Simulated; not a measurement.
HfWC2, 4 atoms in the cell. The structure is trigonal, space group R-3m (No. 166). The conventional cell has a = 3.176 Å, b = 3.176 Å, c = 15.639 Å, α = 90.00°, β = 90.00°, γ = 120.00°. Around W (site symmetry -3m) lie 6 C at 2.21 Å. Hf (site symmetry -3m) has 6 C at 2.29 Å as nearest neighbours. C (site symmetry 3m) has 3 W at 2.21 Å and 3 Hf at 2.29 Å as nearest neighbours. The cell comes from a database or a generator and needn't be the stable form of this composition.

| Property | Result |
| --- | --- |
| Program | unnamed code |
| Task | relaxation of cell and atoms |
| Functional | BLYP |
| Potentials or basis | built-in PAW |
| Cutoff | 420 eV (not typed: the program's choice for these potentials) |
| k mesh | 10 × 10 × 10 |
| Occupations | fermi-dirac, width 0.05 eV |
| Spin | no spin polarisation |

Potentials or basis: built-in PAW.

The run is started by

```console
$ dft run input.yaml --threads 2 --pin off --max-ram 5632MiB --backend cpu --events-out ev --progress --plain --runs-dir out
```

Hardware: 2 threads of Arm Neoverse V1, with other jobs on the host.

**Question.** Estimate the wall time of this run.

**Answer.** Run time: 56 s on 2 threads of Arm Neoverse V1 (shared host), peak memory 0.46 GiB. Counts: scf iterations 60, plane waves 923, k points 116, bands 29, ion steps 9.
